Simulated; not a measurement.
# The arsenic atom (quartet): density functionals in def2-TZVPP, part 2 of 2

Gaussian basis; def2-TZVPP, all electrons in the functionals, frozen cores in the correlation of double hybrids and RPA. Earlier steps stand in the parts before.

## (15) wB97M-V (unrestricted)

Input file in.yaml:

```yaml
crystal:
  periodic: [false, false, false]
  atoms:
    - {symbol: As, position_ang: [0.000000, 0.000000, 0.000000]}
basis:
  gaussian: {orbitals: def2-TZVPP}
magnetization: {spin_polarized: true, initial_magnetization: 3}
hamiltonian: {xc: {name: wB97M-V}}
output: {orbitals: {seedname: orbitals}}
```

Launch:

```bash
dft run in.yaml --threads 1 --pin off --events-out ev --progress --plain --max-ram 2393MiB
```

Standard output:

```text
Functional definition: wB97M-V
  name "wB97M-V"
  cite "Mardirossian & Head-Gordon, J. Chem. Phys. 144, 214110 (2016) doi:10.1063/1.4952647"
  cite "Becke, J. Chem. Phys. 107, 8554 (1997) doi:10.1063/1.475007"
  cite "Vydrov & Van Voorhis, J. Chem. Phys. 133, 244103 (2010) doi:10.1063/1.3521275"
  # Of w^i u^j: cxij and so on, Table III.
  parameter omega = 0.3/bohr
  parameter cx = 0.15
  parameter cx01 = 1.007
  parameter cx10 = 0.259
  parameter css00 = 0.443
  parameter css04 = -1.437
  parameter css10 = -4.535
  parameter css20 = -3.390
  parameter css43 = 4.278
  parameter cos00 = 1.000
  parameter cos10 = 1.358
  parameter cos20 = 2.924
  parameter cos21 = -8.812
  parameter cos60 = -1.390
  parameter cos61 = 9.142
  parameter b = 6.0
  parameter c = 0.01
  gx(w, u) = 1 - cx + cx01*u + cx10*w
  gss(w, u) = css00 + css04*u^4 + css10*w + css20*w^2 + css43*w^4*u^3
  gos(w, u) = cos00 + cos10*w + (cos20 + cos21*u)*w^2 + (cos60 + cos61*u)*w^6
  exchange = spin_sum(e_x_unif_sr(omega)*gx(b97_w, b97_u_x)) + cx*exact_x_sr(omega) + exact_x_lr(omega)
  correlation = spin_sum(e_c_pw_mod_same_spin*gss(b97_w, b97_u_same))
      + integral(e_c_pw_mod_opposite_spin*gos(b97_w_opposite, b97_u_opposite)) + vv10(b, c)
318 factors; integrals over basis functions are off by at most 5.8e-5 eV
60 factors; integrals over basis functions are off by at most 9.4e-5 eV
mean field evaluation 1: about -60836.1079 eV, gradient 4.5e0 eV
mean field evaluation 2: about -60836.1340 eV, gradient 2.8e0 eV
mean field evaluation 4: about -60836.1439 eV, gradient 4.4e-1 eV
mean field evaluation 8: about -60836.1451 eV, gradient 5.5e-3 eV
mean field -60836.14511653 eV, -2235.6870968122 hartree, gradient 3.1e-5 eV, S^2 3.750478; 0 other end points of the search recorded, 0 dependent functions left out
reference -60836.14513733 eV, -2235.6870975767 hartree; 18, 15 occupied and 30, 33 virtual orbitals, 318 factors
Total energy: -60836.14513733 eV, -2235.6870975767 hartree
```

It took 0.99 s on 1 thread of AMD EPYC 9R45, shared host.

From the report: ⟨S²⟩ of the determinant 3.750 (pure quartet: 3.75).

## (16) HSE06 (unrestricted)

Edit in.yaml of step 15 so:

```diff
@@ -7,3 +7,2 @@
 magnetization: {spin_polarized: true, initial_magnetization: 3}
-hamiltonian: {xc: {name: wB97M-V}}
-output: {orbitals: {seedname: orbitals}}
+hamiltonian: {xc: {name: HSE06}}
```

Same command.

Standard output:

```text
Functional definition: HSE06
  name "HSE06"
  cite "Heyd, Scuseria & Ernzerhof, J. Chem. Phys. 118, 8207 (2003) doi:10.1063/1.1564060"
  cite "Krukau, Vydrov, Izmaylov & Scuseria, J. Chem. Phys. 125, 224106 (2006) doi:10.1063/1.2404663"
  cite "Heyd & Scuseria, J. Chem. Phys. 120, 7274 (2004) doi:10.1063/1.1668634"
  cite "Ernzerhof & Perdew, J. Chem. Phys. 109, 3313 (1998) doi:10.1063/1.476928"
  cite "Perdew, Burke & Ernzerhof, Phys. Rev. Lett. 77, 3865 (1996) doi:10.1103/PhysRevLett.77.3865"
  parent pbe
  parameter a = 0.25
  parameter omega = 0.11/bohr
  # The whole range is PBE's own exchange, as in plane waves. The composition of these papers is wPBEh.
  exchange = pbe_x - a*pbe_x_sr(omega) + a*exact_x_sr(omega)
  correlation = pbe_c
318 factors; integrals over basis functions are off by at most 5.8e-5 eV
26 factors; integrals over basis functions are off by at most 1.8e-6 eV
mean field evaluation 1: about -60832.1297 eV, gradient 4.2e0 eV
mean field evaluation 2: about -60832.1742 eV, gradient 2.0e0 eV
mean field evaluation 4: about -60832.1795 eV, gradient 4.5e-1 eV
mean field evaluation 8: about -60832.1805 eV, gradient 1.7e-3 eV
mean field -60832.18053929 eV, -2235.5414012861 hartree, gradient 4.1e-6 eV, S^2 3.750454; 0 other end points of the search recorded, 0 dependent functions left out
reference -60832.18056581 eV, -2235.5414022606 hartree; 18, 15 occupied and 30, 33 virtual orbitals, 318 factors
Total energy: -60832.18056581 eV, -2235.5414022606 hartree
```

Wall time 0.39 s (1 thread of AMD EPYC 9R45, shared host).

From the report: ⟨S²⟩ of the determinant 3.750 (pure quartet: 3.75).

## (17) B2PLYP (unrestricted)

Edit in.yaml of step 16 so:

```diff
@@ -7,2 +7,3 @@
 magnetization: {spin_polarized: true, initial_magnetization: 3}
-hamiltonian: {xc: {name: HSE06}}
+hamiltonian: {xc: {name: B2PLYP}}
+correlation: {electrons: outside_noble_gas}
```

Launched as before.

Standard output:

```text
Functional definition: B2PLYP
  name "B2PLYP"
  cite "Grimme, J. Chem. Phys. 124, 034108 (2006) doi:10.1063/1.2148954"
  cite "Becke, Phys. Rev. A 38, 3098 (1988) doi:10.1103/PhysRevA.38.3098"
  cite "Lee, Yang & Parr, Phys. Rev. B 37, 785 (1988) doi:10.1103/PhysRevB.37.785"
  parameter a = 0.53
  parameter c = 0.27
  exchange = (1 - a)*b88_x + a*exact_x
  correlation = (1 - c)*lyp_c + c*(mp2_os + mp2_ss)
318 factors; integrals over basis functions are off by at most 5.8e-5 eV
mean field evaluation 1: about -60827.6529 eV, gradient 2.7e0 eV
mean field evaluation 2: about -60827.6544 eV, gradient 2.7e0 eV
mean field evaluation 4: about -60827.6897 eV, gradient 3.4e-1 eV
mean field evaluation 8: about -60827.6900 eV, gradient 2.9e-4 eV
mean field -60827.69001769 eV, -2235.3763776611 hartree, gradient 1.7e-6 eV, S^2 3.750428; 0 other end points of the search recorded, 0 dependent functions left out
14 core orbitals not correlated: weight in the atoms' cores, before any rotation towards them, 1.000 or more for the frozen orbitals, at most 0.000 for the correlated occupied ones
reference -60827.69011833 eV, -2235.3763813593 hartree; 4, 1 occupied and 30, 33 virtual orbitals, 318 factors
second order -2.38261640 eV of doubles, -0.00000000 eV of singles
Total energy: -60828.33342475 eV, -2235.4000224345 hartree
```

It took 0.36 s on 1 thread of AMD EPYC 9R45, shared host.

From the report: ⟨S²⟩ of the determinant 3.750 (pure quartet: 3.75).

## (18) PBE-QIDH (unrestricted)

Edit in.yaml of step 17 so:

```diff
@@ -7,3 +7,3 @@
 magnetization: {spin_polarized: true, initial_magnetization: 3}
-hamiltonian: {xc: {name: B2PLYP}}
+hamiltonian: {xc: {name: PBE-QIDH}}
 correlation: {electrons: outside_noble_gas}
```

Launched as before.

Standard output:

```text
Functional definition: PBE-QIDH
  name "PBE-QIDH"
  cite "Brémond, Sancho-García, Pérez-Jiménez & Adamo, J. Chem. Phys. 141, 031101 (2014) doi:10.1063/1.4890314"
  cite "Perdew, Burke & Ernzerhof, Phys. Rev. Lett. 77, 3865 (1996) doi:10.1103/PhysRevLett.77.3865"
  parameter a = 3^(-1/3)
  parameter c = 1/3
  exchange = (1 - a)*pbe_x + a*exact_x
  correlation = (1 - c)*pbe_c + c*(mp2_os + mp2_ss)
318 factors; integrals over basis functions are off by at most 5.8e-5 eV
mean field evaluation 1: about -60821.3425 eV, gradient 2.5e0 eV
mean field evaluation 2: about -60821.3441 eV, gradient 2.5e0 eV
mean field evaluation 4: about -60821.3936 eV, gradient 4.4e-1 eV
mean field evaluation 8: about -60821.3940 eV, gradient 4.9e-4 eV
mean field -60821.39400987 eV, -2235.1450036413 hartree, gradient 4.4e-6 eV, S^2 3.750650; 0 other end points of the search recorded, 0 dependent functions left out
14 core orbitals not correlated: weight in the atoms' cores, before any rotation towards them, 1.000 or more for the frozen orbitals, at most 0.000 for the correlated occupied ones
reference -60821.39401802 eV, -2235.1450039407 hartree; 4, 1 occupied and 30, 33 virtual orbitals, 318 factors
second order -2.21263520 eV of doubles, -0.00000000 eV of singles
Total energy: -60822.13156309 eV, -2235.1721082220 hartree
```

Wall time 0.39 s (1 thread of AMD EPYC 9R45, shared host).

From the report: ⟨S²⟩ of the determinant 3.751 (pure quartet: 3.75).

## (19) RPA-PBE

Input file in.yaml:

```yaml
crystal:
  periodic: [false, false, false]
  atoms:
    - {symbol: As, position_ang: [0.000000, 0.000000, 0.000000]}
basis:
  gaussian: {orbitals: def2-TZVPP}
magnetization: {spin_polarized: true, initial_magnetization: 3}
hamiltonian: {xc: {name: PBE}}
correlation: {method: rpa, electrons: outside_noble_gas}
```

Same command.

Standard output:

```text
Functional definition: PBE
  name "PBE"
  cite "Perdew, Burke & Ernzerhof, Phys. Rev. Lett. 77, 3865 (1996) doi:10.1103/PhysRevLett.77.3865"
  parent pbe
  parameter kappa = 0.804
  parameter beta = 0.06672455060314922
  exchange = pbe_x(kappa = kappa, mu = beta*pi^2/3)
  correlation = pbe_c(beta = beta)
318 factors; integrals over basis functions are off by at most 5.8e-5 eV
mean field evaluation 1: about -60830.1373 eV, gradient 7.8e0 eV
mean field evaluation 2: about -60830.1372 eV, gradient 7.8e0 eV
mean field evaluation 4: about -60830.2418 eV, gradient 8.1e-1 eV
mean field evaluation 8: about -60830.2441 eV, gradient 5.8e-5 eV
mean field -60830.24414104 eV, -2235.4702399630 hartree, gradient 2.1e-6 eV, S^2 3.750388; 0 other end points of the search recorded, 0 dependent functions left out
14 core orbitals not correlated: weight in the atoms' cores, before any rotation towards them, 1.000 or more for the frozen orbitals, at most 0.000 for the correlated occupied ones
reference -60795.15380009 eV, -2234.1806937181 hartree; 4, 1 occupied and 30, 33 virtual orbitals, 318 factors
Total energy: -60799.20844144 eV, -2234.3296990392 hartree
```

Run time: 0.3 s. Hardware: 1 thread of AMD EPYC 9R45, shared host.

From the report: ⟨S²⟩ of the determinant 3.750 (pure quartet: 3.75).

## (20) Side by side

| functional | energy (eV) | ⟨S²⟩ | time |
| --- | --- | --- | --- |
| SPW92 | -60749.4411 | 3.750 | 0.15 s |
| PBE | -60830.2442 | 3.750 | 0.24 s |
| BLYP | -60840.7578 | 3.750 | 0.24 s |
| revPBE | -60834.6920 | 3.750 | 0.24 s |
| r2SCAN | -60839.2009 | 3.751 | 0.42 s |
| B97M-V | -60828.0731 | 3.751 | 0.69 s |
| PBE0 | -60832.1160 | 3.750 | 0.33 s |
| B3LYP | -60840.5436 | 3.750 | 0.3 s |
| r2SCANh | -60839.1026 | 3.751 | 0.57 s |
| r2SCAN0 | -60838.9651 | 3.751 | 0.6 s |
| BHLYP | -60839.2143 | 3.750 | 0.33 s |
| CAM-B3LYP | -60842.7635 | 3.750 | 0.39 s |
| wB97X-V | -60833.6032 | 3.750 | 0.87 s |
| wB97M-V | -60836.1451 | 3.750 | 0.99 s |
| HSE06 | -60832.1806 | 3.750 | 0.39 s |
| B2PLYP | -60828.3334 | 3.750 | 0.36 s |
| PBE-QIDH | -60822.1316 | 3.751 | 0.39 s |
| RPA-PBE | -60799.2084 | 3.750 | 0.3 s |

Orbital levels of the runs that wrote orbitals: PBE HOMO -5.87, LUMO -3.55 eV; PBE0 HOMO -7.08, LUMO -2.53 eV; wB97M-V HOMO -9.02, LUMO -0.58 eV.

## (21) Outcome

The summary covers parts 1 to 2.

```
                quantity                         value
spread of total energies                       93.3 eV
       quickest, slowest  SPW92 0.15 s, wB97M-V 0.99 s
```

**Reading.** Total energies of different functionals can't be ranked; only differences within one functional count. These atomic energies are the zero for atomisation energies at the same level.
